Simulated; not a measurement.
# Si₂GeH (doublet): trial inputs and their diagnosis at a displaced geometry (v1)

2 inputs are run for Si₂GeH (doublet) as typed; the log has to tell whether the result can be used and what must change.

Program: an electronic-structure code, Gaussian basis. Level of theory: the settings change from run to run. These are calculated values, not measurements.

18 further runs of the same task are left out: 9 that didn't finish, 9 set aside as unsound or not needed. Runs told in other sessions of the task aren't counted.

## 1. What is computed

The geometry is a PBE0/def2-TZVP stationary point (not a proven minimum) with its atoms shifted at random (size 0.040 Å). No spin-orbit coupling is included. The filled d shell of Ge may be among the frozen orbitals whatever the setting's name suggests.

4 atoms, charge 0, spin multiplicity 2.

Atoms are counted from 1 here; the program's logs count them from 0.

Bond lengths: Ge1–Si2 2.209 Å, Ge1–Si3 2.464 Å, Si2–Si3 2.267 Å, Si2–H4 1.500 Å. Angles: Si2–Ge1–Si3 57.7°, Ge1–Si2–Si3 66.8°, Ge1–Si2–H4 166.0°, Si3–Si2–H4 127.1°, Ge1–Si3–Si2 55.5°.

## 2. Input 1

in.yaml

```yaml
crystal:
  periodic: [false, false, false]
  atoms:
    - {symbol: Ge, position_ang: [-0.009584, -0.018797, 0.908681]}
    - {symbol: Si, position_ang: [-0.010417, 1.109223, -0.990933]}
    - {symbol: Si, position_ang: [0.037547, -1.138172, -1.285389]}
    - {symbol: H, position_ang: [-0.065230, 2.161304, -2.058595]}
basis:
  gaussian: {orbitals: STO-3G, fitting: {mean_field: def2-universal-jkfit}}
magnetization: {spin_polarized: false, initial_magnetization: 1}
correlation: {method: mp2, frozen_orbitals: {Ge: 0}}
```

Launch:

```sh
$ dft run in.yaml --threads 1 --pin off --events-out ev --progress --plain --max-ram 2393MiB
```

What it wrote:

```text
Functional definition: HF
  name "HF"
  cite "Fock, Z. Phys. 61, 126 (1930) doi:10.1007/BF01340294"
  parent pbe
  exchange = exact_x
  correlation = 0
Error: "frozen_orbitals" has no count for Si
```

It took 0.03 s on 1 thread of Arm Neoverse V1, shared host.

What is wrong: The run was refused. The frozen-orbital counts are incomplete or too large. Cure: leave frozen_orbitals out, or give each element a count that its core has.

## 3. Input 2

in.yaml

```yaml
crystal:
  periodic: [false, false, false]
  atoms:
    - {symbol: Ge, position_ang: [-0.009584, -0.018797, 0.908681]}
    - {symbol: Si, position_ang: [-0.010417, 1.109223, -0.990933]}
    - {symbol: Si, position_ang: [0.037547, -1.138172, -1.285389]}
    - {symbol: H, position_ang: [-0.065230, 2.161304, -2.058595]}
basis:
  gaussian: {orbitals: STO-3G}
magnetization: {spin_polarized: false, initial_magnetization: 1}
correlation: {method: sc_nevpt2, electrons: outside_noble_gas}
scf: {lower_state_search: full}
```

Launched as before.

What it wrote:

```text
Error: this correlation method needs an active space: name one as the reference
```

Wall time 0.03 s (1 thread of Arm Neoverse V1, shared host).

Diagnosis: The run was refused. This method needs an active space and has none. To mend it, add an active_space block.

## 4. Summary

```
input               level    ended                                                  cause    time
    1  MP2 on ROHF/STO-3G  refused  the frozen-orbital counts are incomplete or too large  0.03 s
    2  'sc_nevpt2'/STO-3G  refused         this method needs an active space and has none  0.03 s
```

2 refused.
